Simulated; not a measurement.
# BaTiO3: stress in a strained cell, part 2 of 2

Aim: deform BaTiO3 (equal xx and yy strain of +2 %) and compute stress, forces and field gradients with LAPW, PAW and all-electron datasets made for the crystal.

DFT PBEsol; a database cell (COD). «Crystal datasets» are all-electron PAW datasets made for this crystal. Earlier steps stand in the parts before.

## (5) All-electron PAW on datasets made for the crystal

The input, input.yaml:

```yaml
crystal:
  lattice:
    - [4.063782, 0.0, 0.0]
    - [0.0, 2.893791, 2.8458]
    - [0.0, -2.893791, 2.8458]
  atoms:
    - { symbol: Ba, position: [0.0, 0.0, 0.0] }
    - { symbol: Ti, position: [0.5, 0.5079, 0.5079] }
    - { symbol: O, position: [0.0, 0.4921, 0.4921] }
    - { symbol: O, position: [0.5, 0.50251, 0.99371] }
    - { symbol: O, position: [0.5, 0.99371, 0.50251] }
kpoints:
  mp_grid: { grid: [8, 8, 8] }
scf:
  occupations: { method: fermi_dirac, width: 0.05 }
hamiltonian:
  xc: pbesol
  pseudopotentials: { kind: all_electron, datasets: crystal }
output:
  forces: true
  stress: true
  eigenvalues: true
  efg: { contact_densities: true }
```

Launch:

```bash
dft run input.yaml --threads 2 --pin off --max-ram 8192MiB --backend cpu --events-out ev --progress --plain --runs-dir out
```

What it wrote:

```text
hamiltonian.pseudopotentials.datasets: crystal makes datasets for this crystal and solves the spheres of its atoms anew in each pass: cutoff 520.0 eV, the density's 2080.0 eV; for an error of 0.50 meV an atom under PBE, 2.5 meV for the cell; an energy difference from a run of another recipe may be off by several times the error for the cell, under r2SCAN by more, where some 0.1 meV an atom stays at smaller errors; O in spheres of 0.905 Å, 6 of its electrons in bands; Ti in spheres of 1.064 Å, 12 of its electrons in bands; Ba in spheres of 1.376 Å, 10 of its electrons in bands
Ba: output.efg is read without spin–orbit coupling, which moves field gradients at and beside such atoms by some per cent and up to a factor of two; PAW files take it under magnetization.noncollinear and magnetization.spin_orbit
Engine: dft
Pseudopotentials: kind: all_electron
Pseudopotential: Ba, paw, valence charge 10, recommended cutoff 520 eV (normal), Koelling and Harmon's equation, gaussian nucleus
Pseudopotential: Ti, paw, valence charge 12, recommended cutoff 520 eV (normal), Koelling and Harmon's equation, gaussian nucleus
Pseudopotential: O, paw, valence charge 6, recommended cutoff 520 eV (normal), Koelling and Harmon's equation, gaussian nucleus
Functional definition: PBEsol
  exchange = pbesol_x
  correlation = pbesol_c
Crystal: 5 atoms, lattice volume = 66.932 Å³
Basis set: ecut = 520 eV, 1815 PW (Γ), exchange–correlation on 64×64×64 points (8 copies of the dense FFT grid, shifted against one another)
Bands: 25, of which v1, the nominal top of the filled ones, is band 20 counted from 1 (19 counted from 0)
Symmetry: 4 space group operations
Space group: Amm2 (ITA 38), of the structure as read, at distance tolerance 4.1e-5 Å
k-points: 105 of 512 (time reversal used)
Non-local potential: Ba, projectors of the file, l = 0: 2, l = 1: 2, l = 2: 2, l = 3: 2
Non-local potential: Ti, projectors of the file, l = 0: 2, l = 1: 2, l = 2: 2
Non-local potential: O, projectors of the file, l = 0: 1, l = 1: 2
PAW form: soft (Blöchl's): semilocal exchange-correlation on the pseudo side does not see the compensation charge
PAW one-centre angular grid: Ba, 194 points (default); XC on its mesh's 1851 points in the sphere
PAW one-centre angular grid: Ti, 590 points (default); XC on its mesh's 1865 points in the sphere
PAW one-centre angular grid: O, 110 points (default); XC on its mesh's 1911 points in the sphere
Initial density: superposition of atomic densities (neutral atoms: chi_scale 0, normalization atom)
Initial wavefunctions: pseudopotential atomic-orbital guess
Functional: x = pbesol(κ = 0.804, μ = 0.12345679012345678), c = pbesol(β = 0.046)
iter 1 solved again at ethr=6.26e-2 eV; its pass at ethr=1.00e-1 eV (dr2=2.50e1 eV) is discarded
SCF iter   1: F=—  HF=-250632.431670 eV  |F-HF|=—  |Δ(HF+E_count)|=         —  Δρ=1.85e-1  dr2=2.50e1  ethr=6.26e-2  ⟨swp⟩=2.4  Hψ=13140  notcnv=0
preconditioner: auto → Resta (q_TF=auto, 2.504 Å⁻¹)  ε∞=3.5  [insulator: Δε(μ)=5.855 eV  Ē_g=17.768 eV  σ=0.050 eV  W_gap=1.00  n_scr=18 (ndim 8)  ℏωp=28.0 eV  f_vac=0.000  D(μ)=0.00/eV (n_scr^D=0)  ε∞_Penn≈3.5]
SCF iter   2: F=—  HF=-250627.469851 eV  |F-HF|=—  |Δ(HF+E_count)|=    4.96e0  Δρ=1.05e-1  dr2=5.31e0  ethr=6.26e-2  ⟨swp⟩=4.3  Hψ=7054  notcnv=1  defer=12
SCF iter   3: F=—  HF=-250626.770786 eV  |F-HF|=—  |Δ(HF+E_count)|=   6.99e-1  Δρ=3.28e-2  dr2=8.22e-1  ethr=1.33e-2  ⟨swp⟩=3.2  Hψ=6195  notcnv=0  defer=20
SCF iter   4: F=—  HF=-250626.772050 eV  |F-HF|=—  |Δ(HF+E_count)|=   1.26e-3  Δρ=3.57e-2  dr2=1.03e0  ethr=2.06e-3  ⟨swp⟩=4.4  Hψ=7095  notcnv=0  defer=5
SCF iter   5: F=—  HF=-250626.674804 eV  |F-HF|=—  |Δ(HF+E_count)|=   9.72e-2  Δρ=2.13e-2  dr2=3.83e-1  ethr=2.06e-3  ⟨swp⟩=2.1  Hψ=5262  notcnv=0  defer=8
iter 6 solved again at ethr=2.62e-5 eV; its pass at ethr=9.58e-4 eV (dr2=1.05e-2 eV) is discarded
SCF iter   6: F=—  HF=-250626.620575 eV  |F-HF|=—  |Δ(HF+E_count)|=   5.42e-2  Δρ=3.40e-3  dr2=1.01e-2  ethr=2.62e-5  ⟨swp⟩=3.9  Hψ=12353  notcnv=0  defer=9
SCF iter   7: F=—  HF=-250626.619133 eV  |F-HF|=—  |Δ(HF+E_count)|=   1.44e-3  Δρ=1.46e-3  dr2=1.24e-3  ethr=2.52e-5  ⟨swp⟩=3.6  Hψ=5813  notcnv=0  defer=21
SCF iter   8: F=—  HF=-250626.618971 eV  |F-HF|=—  |Δ(HF+E_count)|=   1.62e-4  Δρ=3.85e-4  dr2=8.51e-5  ethr=3.11e-6  ⟨swp⟩=3.7  Hψ=6828  notcnv=0  defer=6
SCF iter   9: F=—  HF=-250626.619000 eV  |F-HF|=—  |Δ(HF+E_count)|=   2.96e-5  Δρ=7.37e-5  dr2=4.65e-6  ethr=2.13e-7  ⟨swp⟩=3.7  Hψ=5422  notcnv=0  defer=3
SCF iter  10: F=—  HF=-250626.619004 eV  |F-HF|=—  |Δ(HF+E_count)|=   3.42e-6  Δρ=3.55e-5  dr2=8.94e-7  ethr=1.16e-8  ⟨swp⟩=3.8  Hψ=6312  notcnv=0  defer=2
SCF iter  11: F=—  HF=-250626.619004 eV  |F-HF|=—  |Δ(HF+E_count)|=   1.36e-7  Δρ=2.58e-5  dr2=5.85e-7  ethr=2.24e-9  ⟨swp⟩=2.2  Hψ=4753  notcnv=0  defer=2
SCF iter  12: F=-250626.619004 eV  HF=-250626.619004 eV  |F-HF|=2.89e-8  |Δ(HF+E_count)|=   4.16e-8  Δρ=6.62e-6  dr2=3.36e-8  ethr=1.46e-9  ⟨swp⟩=2.1  Hψ=4743  notcnv=0  defer=2
SCF 1 converged in 12 iterations: F = -250626.619003 eV  dr2 = 3.36e-8
  Residual-converged pass: ⟨swp⟩=4.9  Hψ=9245  notcnv=0  max |occ|·‖R‖ = 6.6e-6 eV (tolerance 6.7e-6 eV)  dr2=3.27e-8  dr2_onsite=6.98e-9  max |Δocc| = 1.6e-11
SCF converged after 12 iterations
Free energy (F): -250626.619003 eV
Harris-Foulkes:  -250626.619003 eV  (|F-HF|=2.89e-8)
Internal energy: -250626.619003 eV  (E = F + TS)
E sigma→0 (E₀):  -250626.619003 eV
Past the cutoff: the bands carry plane waves up to 1.75 times it, of which those up to 1.5 times it add -0.000108 eV an atom, each by itself; the spheres take 0.000067 eV an atom off the energy for waves past 1.75 times it
By the cutoff:   a pressure is off by up to 0.005 GPa (1.2 times the spheres' own share and the shells' term, over an atom's volume, and 0.004 GPa: a bound that held against runs at twice the plane waves)
Past the cutoffs: a stress includes 0.0009 GPa for waves and charges beyond them, in addition to the slope of what the spheres take
In the spheres:  the bands' charges fall short by 2.3e-6 e at most (sound up to 1e-3)
Fermi energy:    12.333792 eV
--- Per-component energies (eV) ---
  The terms above E_closure are by the made datasets' own strengths, without shells solved beside the bands.
--- Forces (eV/Å), atoms counted from 1 ---
  atom   1  Ba    -0.00000000     0.00000000     0.07834812
  atom   2  Ti    -0.00000000     0.00000000     0.31318406
  atom   3  O     -0.00000000     0.00000000     0.12075947
  atom   4  O      0.00000000     0.12898181    -0.25613374
  atom   5  O      0.00000000    -0.12898181    -0.25613374
  max |Σ_I F_I| component: 2.42e-5 eV/Å
--- Stress (GPa, compression-positive) ---
      -10.515621       0.000000       0.000000
        0.000000     -11.707521      -0.000000
        0.000000      -0.000000      -7.987681
  P = ⅓ Tr σ = -10.0703 GPa (-100.703 kbar)
--- PAW observables at the nuclei: V_zz in 10²¹ V/m², potentials from the cell's mean, atoms counted from 1 ---
  atom   1  Ba V_zz =    -1.141010   η = 0.5827   by run symmetry: allowed
            electrostatic potential = -9624.716920 V   contact ρ = 2062249.958497 e/Å³
  atom   2  Ti V_zz =    -0.481851   η = 0.0218   by run symmetry: allowed
            electrostatic potential = -2527.336780 V   contact ρ = 56690.917888 e/Å³
  atom   3  O  V_zz =    +2.841651   η = 0.0053   by run symmetry: allowed
            electrostatic potential = -625.974700 V   contact ρ = 2144.519397 e/Å³
  atom   4  O  V_zz =    +2.487362   η = 0.0727   by run symmetry: allowed
            electrostatic potential = -625.951571 V   contact ρ = 2144.566530 e/Å³
  atom   5  O  V_zz =    +2.487362   η = 0.0727   by run symmetry: allowed
            electrostatic potential = -625.951571 V   contact ρ = 2144.566530 e/Å³
--- Band table (eV; the first three rows and the last of 105) ---
  k-point 0: bands = ["-44.9927", "-21.3181", "-21.3045", "-21.3033", "-13.2710", "-5.2352", "-4.5580", "-4.5320", "1.5293", "1.5447", "1.5749", "9.0875", "9.1309", "9.1860", "10.3390", "10.3502", "10.3630", "11.1951", "11.2161", "11.2896", "13.1883", "13.1998"]
  k-point 1: bands = ["-44.9926", "-21.3219", "-21.3068", "-21.3031", "-13.2568", "-5.2354", "-4.5532", "-4.5270", "1.5649", "1.5662", "1.6135", "8.8858", "9.0946", "9.1121", "10.1432", "10.1750", "10.2797", "10.8775", "11.0995", "11.1627", "13.2179", "13.4805"]
  k-point 2: bands = ["-44.9923", "-21.3349", "-21.3086", "-21.3025", "-13.2222", "-5.2757", "-4.5270", "-4.4821", "1.6191", "1.6259", "1.7314", "8.3216", "8.9778", "8.9955", "9.8153", "9.8779", "10.0287", "10.2314", "10.9165", "10.9617", "13.2584", "14.0693"]
  k-point 104: bands = ["-44.9903", "-21.3562", "-21.3442", "-21.3412", "-13.0508", "-4.3859", "-4.3458", "-4.3389", "0.8980", "0.9045", "0.9125", "7.0293", "7.7409", "7.7896", "9.0277", "9.0414", "9.1285", "11.4144", "11.4264", "11.4490", "15.3834", "15.4348"]
```

Run time: 61 s. Hardware: 2 threads of Arm Neoverse V2, shared host; peak memory 1.8 GiB.

In short: pressure -10.07 GPa; gap on the k mesh 1.74 eV; largest force 0.313 eV/Å; Vzz Ba1 -1.14 (η = 0.58), Ti2 -0.48 (η = 0.02), O3 2.84 (η = 0.01), O4 2.49 (η = 0.07) (10²¹ V/m²).

## (6) Side by side

Stress (GPa, compression positive):

```tsv
method	xx	yy	zz	yz	xz	xy
LAPW	-10.52	-11.71	-7.99	0.00	0.00	0.00
PAW	-10.54	-11.72	-8.00	0.00	0.00	0.00
crystal datasets	-10.52	-11.71	-7.99	0.00	0.00	0.00
```

Forces (eV/Å):

```tsv
atom	LAPW x	LAPW y	LAPW z	PAW x	PAW y	PAW z	crystal datasets x	crystal datasets y	crystal datasets z
Ba1	0.000	0.000	0.078	0.000	0.000	0.078	0.000	0.000	0.078
Ti2	0.000	0.000	0.313	0.000	0.000	0.310	0.000	0.000	0.313
O3	0.000	0.000	0.121	0.000	0.000	0.121	0.000	0.000	0.121
O4	0.000	0.129	-0.256	0.000	0.128	-0.255	0.000	0.129	-0.256
O5	0.000	-0.129	-0.256	0.000	-0.128	-0.255	0.000	-0.129	-0.256
```

```
          method  pressure (GPa)  gap on the k mesh (eV)  largest force (eV/Å)  Vzz Ba1 (10²¹ V/m²)  Vzz Ti2 (10²¹ V/m²)  Vzz O3 (10²¹ V/m²)  SCF cycles, all passes
            LAPW          -10.07                    1.74                 0.313                    –                    –                   –                      14
             PAW          -10.09                    1.74                 0.310                -1.13                -0.48                2.94                       6
crystal datasets          -10.07                    1.74                 0.313                -1.14                -0.48                2.84                      12
```

## (7) Outcome

This closing draws on all 2 parts.

| quantity | value |
| --- | --- |
| pressure | LAPW -10.07, PAW -10.09, crystal datasets -10.07 GPa |
| largest shear or deviatoric stress (LAPW) | 2.08 GPa |

**Reading.** The largest part of the stress beyond the pressure is 2.08 GPa in size, in the zz component; the atoms are carried along and not relaxed. No run of the undeformed cell stands beside it, so the pressure holds what the given cell had before the change. PAW: stress within 0.02 GPa of LAPW, forces within 3 meV/Å. Crystal datasets: stress within 0.01 GPa of LAPW, forces within 1 meV/Å. Spin-orbit coupling is left out, though the cell holds Ba; in elements this heavy it can shift bands and gaps by tenths of an eV.
